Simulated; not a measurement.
# RuW: the effect of target pressure

RuW:

```
W Ru
1.0
     2.76681    0.00000    0.00000
    -1.38340    2.39613    0.00000
     0.00000    0.00000    4.46224
W Ru
1 1
Cartesian
  1.3834 0.7987 0.0000
  0.0000 0.0000 2.2311
```

The cell comes from a database or a generator and needn't be the stable form of this composition.

Alike in all runs:

```yaml
Program: an electronic-structure code
Task: relaxation of cell and atoms
Functional: PBEsol
Potentials_or_basis: built-in PAW
Cutoff: "420 eV (not typed: the program's choice for these potentials)"
k_mesh: 11 × 11 × 6
Occupations: fermi-dirac, width 0.05 eV
Spin: no spin polarisation
```

Each run relaxes the cell or the atoms first.

```csv
target pressure,relaxed volume (Å³/atom)
0 GPa,14.53
2 GPa,14.45
5 GPa,14.32
10 GPa,?
20 GPa,13.76
30 GPa,13.45
```

Q: What does the run with target pressure 10 GPa give?

A: Relaxed volume 14.12 Å³/atom.

Worked out: In Murnaghan's law V^(-B') rises as a straight line in P. The other rows fit best with B' = 4.4, V0 = 14.53 Å³/atom and B0 = 324 GPa, which gives 14.12 Å³/atom at 10 GPa, against the run's 14.12.

Caveats: the plane-wave basis is chosen anew once the cell has moved, so the energies of steps on either side of that aren't comparable; the PAW data sets come from PBE, with cores solved anew for the run's functional, which leaves a small shift of forces and pressure.

Cost: 6 timed runs behind this (PBEsol cell relaxation; inputs of 2 atoms) needed 10 to 12 s of wall time each (median 11 s), on 2 threads of Intel Xeon Platinum 8259CL (Skylake/Cascade Lake). Launch command: `dft run input.yaml --threads 2 --pin off --max-ram 5632MiB --backend cpu --events-out ev --progress --plain --runs-dir out`. The hosts were shared, and the program was a development build.
